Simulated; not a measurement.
# Mo3Ru2: one candidate of a structure search, part 2 of 4

Aim: relax a trial structure of Mo3Ru2 and see where it ends.

DFT PBE, scalar-relativistic, plane waves, PAW.

## Step 3: Rough relaxation on the coarse mesh

input.yaml reads:

```yaml
crystal:
  lattice:
    - [2.89707527, 0.0, 0.0]
    - [-1.44853764, 2.50894078, 0.0]
    - [0.0, 0.0, 22.20832994]
  atoms:
    - { symbol: Mo, position: [0.33333333, 0.66666667, 0.6] }
    - { symbol: Mo, position: [0.33333333, 0.66666667, 0.8] }
    - { symbol: Mo, position: [0.33333333, 0.66666667, 0.0] }
    - { symbol: Mo, position: [0.33333333, 0.66666667, 0.2] }
    - { symbol: Mo, position: [0.33333333, 0.66666667, 0.4] }
    - { symbol: Mo, position: [0.66666667, 0.33333333, 0.5] }
    - { symbol: Ru, position: [0.66666667, 0.33333333, 0.7] }
    - { symbol: Ru, position: [0.66666667, 0.33333333, 0.9] }
    - { symbol: Ru, position: [0.66666667, 0.33333333, 0.1] }
    - { symbol: Ru, position: [0.66666667, 0.33333333, 0.3] }
basis:
  ecutwfc: 420
kpoints:
  mp_grid: { grid: [6, 6, 1] }
hamiltonian:
  xc: pbe
scf:
  occupations: { method: gaussian, width: 0.1 }
  lower_state_search: "off"
output:
  forces: true
  stress: true
  eigenvalues: true
relax:
  adjacent_minimum: "off"
  f_tol: 0.04
  max_steps: 70
  cell: { stress_tol: 0.4 }
```

On the command line:

```sh
$ dft run input.yaml --threads 1 --pin off --max-ram 2560MiB --backend cpu --events-out ev --progress --plain --runs-dir out
```

The program printed:

```text
Warning: RAYON_NUM_THREADS=1 ignored (pool sized by the plan → 1); use --threads N
Engine: dft, x86_64-unknown-linux-gnu
Pseudopotentials: kind: paw
Pseudopotential: Mo, paw, valence charge 14, recommended cutoff 420 eV (normal), Mo.paw
Pseudopotential: Ru, paw, valence charge 16, recommended cutoff 420 eV (normal), Ru.paw
Functional definition: PBE
  parameter kappa = 0.804
  parameter beta = 0.06672455060314922
  exchange = pbe_x(kappa = kappa, mu = beta*pi^2/3)
  correlation = pbe_c(beta = beta)
Crystal: 10 atoms, lattice volume = 161.423 Å³
Basis set: ecut = 420 eV, 3123 PW (Γ), exchange–correlation on 40×40×300 points (8 copies of the dense FFT grid, shifted against one another)
Bands: 89, of which v1, the nominal top of the filled ones, is band 74 counted from 1 (73 counted from 0)
Symmetry: 12 space group operations
Space group: P-6m2 (ITA 187), of the structure as read, at distance tolerance 5.4e-5 Å
k-points: 7 of 36 (time reversal used)
Non-local potential: Mo, projectors of the file, l = 0: 3, l = 1: 2, l = 2: 2, l = 3: 1
Non-local potential: Ru, projectors of the file, l = 0: 3, l = 1: 2, l = 2: 2, l = 3: 1
PAW form: soft (Blöchl's): semilocal exchange-correlation on the pseudo side does not see the compensation charge
PAW one-centre angular grid: Mo, 590 points (default); XC on 64 Gauss nodes
PAW one-centre angular grid: Ru, 590 points (default); XC on 64 Gauss nodes
Initial density: superposition of atomic densities (neutral atoms: chi_scale 0, normalization atom), corrected by the library's trained network
Initial wavefunctions: pseudopotential atomic-orbital guess
Functional: x = pbe(κ = 0.804, μ = 0.2195149727645171), c = pbe(β = 0.06672455060314922)
SCF iter   1: F=—  HF=-53248.324175 eV  |F-HF|=—  |Δ(HF+E_count)|=         —  Δρ=1.30e-2  dr2=3.90e0  ethr=1.77e-3  ⟨swp⟩=4.6  Hψ=1902  notcnv=0
preconditioner: auto → Kerker (q_TF=auto, 2.689 Å⁻¹)  [metal: Δε(μ)=0.072 eV  Ē_g=3.888 eV  σ=0.100 eV  W_gap=0.37  n_scr=60 (ndim 8)  ℏωp=24.1 eV  f_vac=0.000  D(μ)=14.94/eV (n_scr^D=166)]
SCF iter   2: F=—  HF=-53248.296956 eV  |F-HF|=—  |Δ(HF+E_count)|=   2.72e-2  Δρ=6.11e-3  dr2=7.86e-1  ethr=1.77e-3  ⟨swp⟩=1.0  Hψ=721  notcnv=0
SCF iter   3: F=—  HF=-53248.290397 eV  |F-HF|=—  |Δ(HF+E_count)|=   6.56e-3  Δρ=1.29e-3  dr2=1.96e-3  ethr=5.31e-4  ⟨swp⟩=1.0  Hψ=585  notcnv=0
SCF iter   4: F=—  HF=-53248.290396 eV  |F-HF|=—  |Δ(HF+E_count)|=   1.52e-6  Δρ=3.74e-4  dr2=2.07e-3  ethr=1.32e-6  ⟨swp⟩=2.0  Hψ=887  notcnv=0
SCF iter   5: F=—  HF=-53248.290376 eV  |F-HF|=—  |Δ(HF+E_count)|=   2.01e-5  Δρ=1.27e-4  dr2=1.71e-4  ethr=1.32e-6  ⟨swp⟩=1.0  Hψ=585  notcnv=0
SCF iter   6: F=—  HF=-53248.290365 eV  |F-HF|=—  |Δ(HF+E_count)|=   1.05e-5  Δρ=2.40e-5  dr2=2.81e-6  ethr=1.15e-7  ⟨swp⟩=1.0  Hψ=585  notcnv=0
SCF iter   7: F=—  HF=-53248.290462 eV  |F-HF|=—  |Δ(HF+E_count)|=   9.63e-5  Δρ=5.21e-6  dr2=4.32e-8  ethr=6.76e-11  ⟨swp⟩=6.7  Hψ=2550  notcnv=0
SCF iter   8: F=-53248.290462 eV  HF=-53248.290462 eV  |F-HF|=2.37e-9  |Δ(HF+E_count)|=   1.32e-9  Δρ=1.20e-6  dr2=3.78e-9  ethr=2.92e-11  ⟨swp⟩=2.0  Hψ=1786  notcnv=0
SCF 1 converged in 8 iterations: F = -53248.290462 eV  dr2 = 3.78e-9
relax step   1: F+E_penalty+E_count = -53248.29046155 eV  Δ(F+E_penalty+E_count) = +0.000e0 eV  max|allowed force component| = 6.968e-1 eV/Å  Δτ_max = 0.0000 Å  P = -15.639 GPa  Ω = 161.423 Å³  (8 SCF iters, dr2 threshold 1.00e-7 eV, accepted)
Crystal: 10 atoms, lattice volume = 143.191 Å³
Basis set: ecut = 420 eV, 2803 PW (Γ), exchange–correlation on 40×40×300 points (8 copies of the dense FFT grid, shifted against one another)
Initial density: handed on by an earlier stage of this run
Initial wavefunctions: those handed on with the density
SCF iter   1: F=—  HF=-53248.993817 eV  |F-HF|=—  |Δ(HF+E_count)|=         —  Δρ=2.42e-2  dr2=1.74e1  ethr=3.10e-3  ⟨swp⟩=7.9  Hψ=2550  notcnv=0
preconditioner: auto → Kerker (q_TF=auto, 2.743 Å⁻¹)  [metal: Δε(μ)=0.013 eV  Ē_g=4.537 eV  σ=0.100 eV  W_gap=0.07  n_scr=48 (ndim 8)  ℏωp=25.6 eV  f_vac=0.000  D(μ)=10.40/eV (n_scr^D=126)]
SCF iter   2: F=—  HF=-53248.851415 eV  |F-HF|=—  |Δ(HF+E_count)|=   1.42e-1  Δρ=1.10e-2  dr2=4.64e0  ethr=3.10e-3  ⟨swp⟩=1.0  Hψ=721  notcnv=0
SCF iter   3: F=—  HF=-53248.815359 eV  |F-HF|=—  |Δ(HF+E_count)|=   3.61e-2  Δρ=3.08e-3  dr2=6.66e-2  ethr=3.10e-3  ⟨swp⟩=1.0  Hψ=580  notcnv=0
SCF iter   4: F=—  HF=-53248.814121 eV  |F-HF|=—  |Δ(HF+E_count)|=   1.24e-3  Δρ=1.20e-3  dr2=4.52e-2  ethr=4.50e-5  ⟨swp⟩=1.3  Hψ=582  notcnv=0  defer=2
SCF iter   5: F=—  HF=-53248.813792 eV  |F-HF|=—  |Δ(HF+E_count)|=   3.29e-4  Δρ=4.95e-4  dr2=1.20e-2  ethr=3.05e-5  ⟨swp⟩=1.0  Hψ=580  notcnv=0  defer=2
SCF iter   6: F=—  HF=-53248.813703 eV  |F-HF|=—  |Δ(HF+E_count)|=   8.87e-5  Δρ=1.95e-4  dr2=1.30e-3  ethr=8.11e-6  ⟨swp⟩=1.0  Hψ=580  notcnv=0  defer=2
SCF iter   7: F=—  HF=-53248.813688 eV  |F-HF|=—  |Δ(HF+E_count)|=   1.51e-5  Δρ=3.37e-5  dr2=4.22e-5  ethr=8.75e-7  ⟨swp⟩=1.0  Hψ=580  notcnv=0  defer=2
SCF iter   8: F=—  HF=-53248.813775 eV  |F-HF|=—  |Δ(HF+E_count)|=   8.73e-5  Δρ=8.89e-6  dr2=4.77e-7  ethr=6.76e-10  ⟨swp⟩=21.0  Hψ=2834  notcnv=0
SCF iter   9: F=-53248.813775 eV  HF=-53248.813775 eV  |F-HF|=4.84e-8  |Δ(HF+E_count)|=   1.50e-8  Δρ=1.62e-6  dr2=4.95e-8  ethr=3.22e-10  ⟨swp⟩=2.0  Hψ=1754  notcnv=0
SCF 2 converged in 9 iterations: F = -53248.813775 eV  dr2 = 4.95e-8
relax step   2: F+E_penalty+E_count = -53248.81377506 eV  Δ(F+E_penalty+E_count) = -5.233e-1 eV  max|allowed force component| = 4.904e-1 eV/Å  Δτ_max = 0.0560 Å  P = +14.195 GPa  Ω = 143.191 Å³  energy of the carried Pulay correction = +5.542e-3 eV  (9 SCF iters, dr2 threshold 1.00e-6 eV, accepted)
Crystal: 10 atoms, lattice volume = 149.945 Å³
Basis set: ecut = 420 eV, 2967 PW (Γ), exchange–correlation on 40×40×300 points (8 copies of the dense FFT grid, shifted against one another)
SCF iter   1: F=—  HF=-53249.370765 eV  |F-HF|=—  |Δ(HF+E_count)|=         —  Δρ=2.00e-2  dr2=2.07e1  ethr=3.10e-3  ⟨swp⟩=8.3  Hψ=2431  notcnv=0
preconditioner: auto → Kerker (q_TF=auto, 2.722 Å⁻¹)  [metal: Δε(μ)=0.033 eV  Ē_g=4.319 eV  σ=0.100 eV  W_gap=0.18  n_scr=48 (ndim 8)  ℏωp=25.0 eV  f_vac=0.000  D(μ)=15.73/eV (n_scr^D=180)]
SCF iter   2: F=—  HF=-53249.261532 eV  |F-HF|=—  |Δ(HF+E_count)|=   1.09e-1  Δρ=9.35e-3  dr2=5.21e0  ethr=3.10e-3  ⟨swp⟩=1.0  Hψ=721  notcnv=0
SCF iter   3: F=—  HF=-53249.225470 eV  |F-HF|=—  |Δ(HF+E_count)|=   3.61e-2  Δρ=1.61e-3  dr2=3.06e-2  ethr=3.10e-3  ⟨swp⟩=1.0  Hψ=581  notcnv=0
SCF iter   4: F=—  HF=-53249.224392 eV  |F-HF|=—  |Δ(HF+E_count)|=   1.08e-3  Δρ=5.06e-4  dr2=4.00e-3  ethr=2.07e-5  ⟨swp⟩=1.7  Hψ=601  notcnv=0  defer=1
SCF iter   5: F=—  HF=-53249.224321 eV  |F-HF|=—  |Δ(HF+E_count)|=   7.09e-5  Δρ=1.87e-4  dr2=1.22e-4  ethr=2.70e-6  ⟨swp⟩=1.3  Hψ=584  notcnv=0  defer=1
SCF iter   6: F=—  HF=-53249.224349 eV  |F-HF|=—  |Δ(HF+E_count)|=   2.86e-5  Δρ=3.96e-5  dr2=2.05e-6  ethr=8.28e-8  ⟨swp⟩=2.0  Hψ=924  notcnv=0  defer=5
SCF iter   7: F=-53249.224348 eV  HF=-53249.224349 eV  |F-HF|=5.76e-7  |Δ(HF+E_count)|=   4.22e-7  Δρ=9.30e-6  dr2=6.27e-7  ethr=6.76e-10  ⟨swp⟩=23.6  Hψ=2671  notcnv=0
SCF 3 converged in 7 iterations: F = -53249.224348 eV  dr2 = 6.27e-7
relax step   3: F+E_penalty+E_count = -53249.22434841 eV  Δ(F+E_penalty+E_count) = -4.106e-1 eV  max|allowed force component| = 5.298e-1 eV/Å  Δτ_max = 0.0482 Å  P = +0.572 GPa  Ω = 149.945 Å³  energy of the carried Pulay correction = +3.413e-3 eV  (7 SCF iters, dr2 threshold 1.00e-6 eV, accepted)
[... 11 lines left out ...]
relax step   4: F+E_penalty+E_count = -53249.35401781 eV  Δ(F+E_penalty+E_count) = -1.297e-1 eV  max|allowed force component| = 8.306e-2 eV/Å  Δτ_max = 0.0910 Å  P = -0.358 GPa  Ω = 150.671 Å³  energy of the carried Pulay correction = +3.190e-3 eV  (7 SCF iters, dr2 threshold 1.00e-6 eV, accepted)
[... 12 lines left out ...]
relax step   5: F+E_penalty+E_count = -53249.35935389 eV  Δ(F+E_penalty+E_count) = -5.336e-3 eV  max|allowed force component| = 4.765e-2 eV/Å  Δτ_max = 0.0070 Å  P = -0.051 GPa  Ω = 150.473 Å³  energy of the carried Pulay correction = +3.250e-3 eV  (6 SCF iters, dr2 threshold 1.00e-6 eV, accepted)
[... 11 lines left out ...]
relax step   6: F+E_penalty+E_count = -53249.36058944 eV  Δ(F+E_penalty+E_count) = -1.236e-3 eV  max|allowed force component| = 7.647e-3 eV/Å  Δτ_max = 0.0096 Å  P = +0.009 GPa  Ω = 150.426 Å³  energy of the carried Pulay correction = +3.265e-3 eV  (6 SCF iters, dr2 threshold 1.42e-7 eV, accepted)
Basis set: ecut = 420 eV, 2939 PW (Γ), exchange–correlation on 40×40×320 points (8 copies of the dense FFT grid, shifted against one another)
Initial wavefunctions: pseudopotential atomic-orbital guess (no wavefunctions were taken with the density)
iter 1 solved again at ethr=9.10e-8 eV; its pass at ethr=3.10e-3 eV (dr2=1.35e-4 eV) is discarded
SCF iter   1: F=—  HF=-53249.356563 eV  |F-HF|=—  |Δ(HF+E_count)|=         —  Δρ=2.50e-4  dr2=1.29e-5  ethr=9.10e-8  ⟨swp⟩=3.0  Hψ=3666  notcnv=0
preconditioner: auto → Kerker (q_TF=auto, 2.721 Å⁻¹)  [metal: Δε(μ)=0.064 eV  Ē_g=4.290 eV  σ=0.100 eV  W_gap=0.33  n_scr=48 (ndim 8)  ℏωp=25.0 eV  f_vac=0.000  D(μ)=11.41/eV (n_scr^D=140)]
SCF iter   2: F=—  HF=-53249.356604 eV  |F-HF|=—  |Δ(HF+E_count)|=   4.07e-5  Δρ=1.28e-4  dr2=3.13e-6  ethr=8.72e-9  ⟨swp⟩=1.0  Hψ=623  notcnv=0
SCF iter   3: F=—  HF=-53249.356610 eV  |F-HF|=—  |Δ(HF+E_count)|=   6.06e-6  Δρ=1.03e-5  dr2=3.95e-8  ethr=2.12e-9  ⟨swp⟩=2.0  Hψ=1138  notcnv=0
iter 4 did not close the SCF: its close was put off for the readings that it lacked (scf_convergence_deferred on its scf_iter line)
SCF iter   4: F=-53249.356610 eV  HF=-53249.356610 eV  |F-HF|=1.60e-10  |Δ(HF+E_count)|=   3.27e-8  Δρ=1.25e-6  dr2=1.05e-9  ethr=2.67e-11  ⟨swp⟩=2.0  Hψ=848  notcnv=0
iter 5 did not close the SCF: its close was put off for the readings that it lacked (scf_convergence_deferred on its scf_iter line)
SCF iter   5: F=-53249.356610 eV  HF=-53249.356610 eV  |F-HF|=0.00e0  |Δ(HF+E_count)|=  3.06e-10  Δρ=2.19e-7  dr2=4.75e-11  ethr=1.00e-12  ⟨swp⟩=2.0  Hψ=647  notcnv=0
SCF iter   6: F=-53249.356610 eV  HF=-53249.356610 eV  |F-HF|=1.46e-11  |Δ(HF+E_count)|=    0.00e0  Δρ=3.17e-8  dr2=1.70e-12  ethr=1.00e-12  ⟨swp⟩=2.0  Hψ=1314  notcnv=0
SCF 7 converged in 6 iterations: F = -53249.356610 eV  dr2 = 1.70e-12
relax step   7: F+E_penalty+E_count = -53249.35661000 eV  Δ(F+E_penalty+E_count) = +3.979e-3 eV  max|allowed force component| = 7.714e-3 eV/Å  Δτ_max = 0.0000 Å  P = +0.023 GPa  Ω = 150.426 Å³  stress off target by 2.53e-2 GPa  SCF on the basis re-selected at this cell (its energy is not comparable with the rows above)  (6 SCF iters)
basis re-selected at this cell: Δ(F+E_penalty+E_count) = +3.979e-3 eV, ΔP = +0.014 GPa vs the last step (what re-selecting the basis moved, of the pressure what is left beyond the Pulay correction that the steps carried, after the strain that the cell walked since its last selection, with what the two solves' SCF thresholds leave and, on support functions, any second-order correction that the steps lacked; it is no measure of the basis error at this ecutwfc). The dense FFT grid was sized anew with the basis: this SCF ran on 20×20×160 points, the steps before it on 20×20×150, so part of this shift can come from that change (see relax.cell in the input reference). This SCF's stress stands 2.53e-2 GPa from its target on what of the cell is left free (relax.cell.stress_tol is 4.00e-1 GPa) and its largest allowed force component is 7.71e-3 eV/Å (relax.f_tol is 4.00e-2 eV/Å): within both
SCF converged after 6 iterations
Free energy (F): -53249.356610 eV
Harris-Foulkes:  -53249.356610 eV  (|F-HF|=1.46e-11)
Internal energy: -53249.299507 eV  (E = F + TS)
E sigma→0 (E₀):  -53249.328059 eV
Entropy (-TS):   -0.057103 eV (-5.710 meV/atom)
Fermi energy:    21.316419 eV
--- Per-component energies (eV) ---
  E_band       = -610.782392
  E_kinetic    = 4703.987297
  E_local      = -10976.515717  (includes V_loc(G=0)·N_el)
  E_nonlocal   = 2230.610275
  E_hartree    = 3756.557718
  E_xc         = -1862.739631
  E_vxc        = -2330.450758  (∫ρ·V_xc dr)
  E_paw        = -33051.170421  (= ΣΔE_a)
  E_vpaw       = -1751.528404  (= ΣTr[D̂ρ^β])
  E_aug_tail   = -0.000448  (compensation charges beyond the density's cutoff)
  E_ewald      = -18050.028579
  E_smearing   = -0.057103  (= −TS)
  E_closure    = 0.000000  (closes the sum)
  Σ components = -53249.356610   (vs F -53249.356610, Δ=0.00e0)
--- Forces (eV/Å), atoms counted from 1 ---
  atom   1  Mo     0.00000000     0.00000000     0.00771404
  atom   2  Mo     0.00000000     0.00000000    -0.00436062
  atom   3  Mo     0.00000000     0.00000000     0.00000000
  atom   4  Mo     0.00000000     0.00000000     0.00436062
  atom   5  Mo     0.00000000     0.00000000    -0.00771404
  atom   6  Mo    -0.00000000    -0.00000000     0.00000000
  atom   7  Ru    -0.00000000     0.00000000    -0.00212322
  atom   8  Ru    -0.00000000    -0.00000000    -0.00251611
  atom   9  Ru    -0.00000000    -0.00000000     0.00251611
  atom  10  Ru    -0.00000000     0.00000000     0.00212322
  max |Σ_I F_I| component: 9.25e-18 eV/Å
--- Stress (GPa, compression-positive) ---
        0.021512       0.000000       0.000000
        0.000000       0.021512       0.000000
        0.000000       0.000000       0.025280
  P = ⅓ Tr σ = 0.0228 GPa (0.228 kbar)
--- Band table (eV; the first three rows and the last of 7) ---
  k-point 0: bands = ["-51.3297", "-51.3295", "-51.3083", "-51.3083", "-39.5682", "-39.5307", "-39.5300", "-39.5288", "-39.5168", "-39.4661", "-21.2690", "-21.2598", "-21.2489", "-21.2401", "-21.0297", "-21.0297", "-21.0295", "-21.0295", "-21.0002", "-21.0002", "-21.0001", "-21.0001", "-13.9544", "-13.6711", "-13.6557", "-13.6207", "-13.5987", "-13.2529", "-12.9315", "-12.9315", "-12.9043", "-12.9043", "-12.9038", "-12.9038", "-12.9000", "-12.9000", "-12.9000", "-12.9000", "-12.8619", "-12.8619", "14.1099", "14.4635", "14.6165", "15.4286", "15.5768", "16.0277", "16.1105", "16.1667", "16.1995", "16.5157", "19.0952", "19.1611", "19.1611", "19.1821", "19.2052", "19.2052", "19.2601", "19.2601", "19.3040", "19.3040", "19.4659", "19.4925", "19.6698", "19.8164", "20.0019", "20.0019", "20.0563", "20.1266", "20.1266", "20.2895", "20.2895", "20.5475", "20.5475", "20.7488", "20.7488", "20.9576", "20.9576", "21.1761", "21.1761", "21.3947", "21.5987", "21.5987", "21.6759", "21.9117", "21.9117", "22.3014", "22.3014", "22.5956", "23.3293"]
  k-point 1: bands = ["-51.3087", "-51.3085", "-51.2872", "-51.2872", "-39.5128", "-39.4808", "-39.4803", "-39.4792", "-39.4671", "-39.4225", "-21.2405", "-21.2340", "-21.2263", "-21.2198", "-21.1884", "-21.1873", "-21.1587", "-21.1587", "-21.0672", "-21.0669", "-21.0376", "-21.0376", "-13.8725", "-13.6184", "-13.6093", "-13.5831", "-13.5750", "-13.2996", "-13.2486", "-13.2301", "-13.2248", "-13.2245", "-13.1708", "-13.1698", "-13.0145", "-12.9787", "-12.9781", "-12.9742", "-12.9741", "-12.9267", "15.0540", "15.3452", "15.5022", "16.1931", "16.3577", "16.7298", "16.8514", "16.9602", "17.0403", "17.3637", "18.2403", "18.4423", "18.6085", "18.6282", "18.7521", "18.8542", "18.9863", "19.0794", "19.1059", "19.1823", "19.5286", "19.5898", "19.7637", "19.7717", "19.8328", "19.8719", "19.9398", "20.0178", "20.0906", "20.3077", "20.3583", "20.4132", "20.4305", "20.4981", "20.5101", "20.6756", "20.7622", "20.8771", "21.2756", "21.6182", "21.6476", "21.7590", "21.8344", "21.9582", "21.9956", "22.0878", "22.5552", "22.7205", "23.0292"]
  k-point 2: bands = ["-51.2663", "-51.2662", "-51.2449", "-51.2449", "-39.3967", "-39.3794", "-39.3793", "-39.3786", "-39.3661", "-39.3376", "-21.4994", "-21.4960", "-21.4684", "-21.4684", "-21.1831", "-21.1817", "-21.1801", "-21.1792", "-21.1414", "-21.1409", "-21.1118", "-21.1118", "-13.9124", "-13.9102", "-13.8533", "-13.8450", "-13.8415", "-13.8243", "-13.6180", "-13.5133", "-13.5124", "-13.5049", "-13.4061", "-13.2413", "-13.1729", "-13.1245", "-13.1236", "-13.1194", "-13.1193", "-13.0580", "16.2212", "16.2299", "16.3146", "16.3404", "16.5740", "16.7730", "16.7771", "16.8628", "16.8774", "17.1659", "17.5145", "17.6994", "17.8442", "17.9776", "18.0397", "18.3522", "18.3773", "18.6436", "18.6609", "19.3173", "19.7634", "19.9238", "19.9441", "19.9976", "20.0890", "20.1772", "20.2500", "20.4333", "20.5005", "20.9230", "21.2425", "21.3070", "21.3871", "21.6260", "21.6357", "21.6926", "21.7251", "21.8204", "22.1164", "23.0544", "23.0547", "23.0746", "23.2308", "23.2717", "23.7197", "23.7236", "23.7263", "23.8292", "24.0871"]
  k-point 6: bands = ["-51.2344", "-51.2344", "-51.2130", "-51.2130", "-39.3026", "-39.3026", "-39.3018", "-39.2921", "-39.2893", "-39.2893", "-21.4709", "-21.4657", "-21.4610", "-21.4599", "-21.4389", "-21.4388", "-21.4313", "-21.4313", "-21.1483", "-21.1455", "-21.1425", "-21.1401", "-13.8572", "-13.8501", "-13.8343", "-13.7896", "-13.7816", "-13.7814", "-13.7803", "-13.7756", "-13.7745", "-13.7741", "-13.7676", "-13.6808", "-13.4491", "-13.4437", "-13.4317", "-13.3893", "-13.3188", "-13.3155", "16.7432", "16.9780", "17.2037", "17.5501", "17.5702", "17.6422", "17.6741", "17.6958", "17.7606", "17.8831", "17.9155", "17.9224", "18.0276", "18.0758", "18.2863", "18.3510", "18.3561", "18.5143", "18.6579", "18.9604", "18.9686", "18.9796", "19.1292", "19.5108", "19.8202", "19.8701", "19.9216", "19.9261", "20.0485", "20.0610", "21.0540", "21.0893", "21.1586", "21.1984", "21.3859", "21.6610", "21.7025", "22.8824", "22.9127", "23.1713", "23.2506", "23.2853", "23.3288", "23.7117", "23.7306", "23.9570", "23.9839", "24.2377", "24.2954"]
--- Relaxed structure (6 steps of the walk, 6 accepted, 1 SCFs on fresh bases) ---
  F+E_penalty+E_count = -53249.35661000 eV   max|allowed force component| = 7.714e-3 eV/Å   (the final SCF, on the basis selected at the relaxed cell)
  cell:  # Å, volume = 150.4257 Å³
    - [2.7571913886829598, 2.7473659643338064e-9, 0.0]
    - [-1.3785956967207686, 2.387797784321455, 0.0]
    - [0.0, 0.0, 22.848493967132026]
  atoms:
    - { symbol: Mo, position: [0.33333333333333337, 0.6666666666666667, 0.6079751577993597] }
    - { symbol: Mo, position: [0.33333333333333337, 0.6666666666666667, 0.8037963418537944] }
    - { symbol: Mo, position: [0.33333333333333337, 0.6666666666666667, -7.030024916763852e-20] }
    - { symbol: Mo, position: [0.33333333333333337, 0.6666666666666667, 0.1962036581462058] }
    - { symbol: Mo, position: [0.33333333333333337, 0.6666666666666667, 0.39202484220064043] }
    - { symbol: Mo, position: [0.6666666666666669, 0.3333333333333334, 0.5000000000000001] }
    - { symbol: Ru, position: [0.6666666666666669, 0.3333333333333334, 0.705275875005386] }
    - { symbol: Ru, position: [0.6666666666666669, 0.3333333333333334, 0.9018997757850054] }
    - { symbol: Ru, position: [0.6666666666666669, 0.3333333333333334, 0.098100224214995] }
    - { symbol: Ru, position: [0.6666666666666669, 0.3333333333333334, 0.29472412499461403] }
```

Wall time 35 s (1 thread of Intel Xeon 6975P-C (Granite Rapids), shared host); peak memory 0.5 GiB.

The steps of the relaxation:

```csv
step,E - E(step 1) (eV/cell),largest force component (eV/Å),pressure (GPa),volume (Å³)
1,0.0000,0.6968,-15.64,161.42
2,-0.5233,0.4904,14.20,143.19
3,-0.9339,0.5298,0.57,149.94
4,-1.0636,0.0831,-0.36,150.67
5,-1.0689,0.0476,-0.05,150.47
6,-1.0701,0.0076,0.01,150.43
7,-1.0661,0.0077,0.02,150.43
```

Step 1 is the start. Step 7 repeats the geometry before it on a plane-wave basis chosen anew for that cell, so its energy need not be comparable with the rows above.

|  | before | after | change |
| --- | --- | --- | --- |
| a (Å) | 2.897 | 2.757 | -4.8 % |
| b (Å) | 2.897 | 2.757 | -4.8 % |
| c (Å) | 22.208 | 22.848 | +2.9 % |
| volume (Å³/atom) | 16.14 | 15.04 | -6.8 % |
| shortest distance (Å) | 2.780 | 2.734 | -1.7 % |
| space group (0.01 Å) | P-6m2 | P-6m2 | same |

The run keeps the 12 symmetry operations of the start, so it could not have lowered the symmetry.

(Part 2 of 4 ends here.)
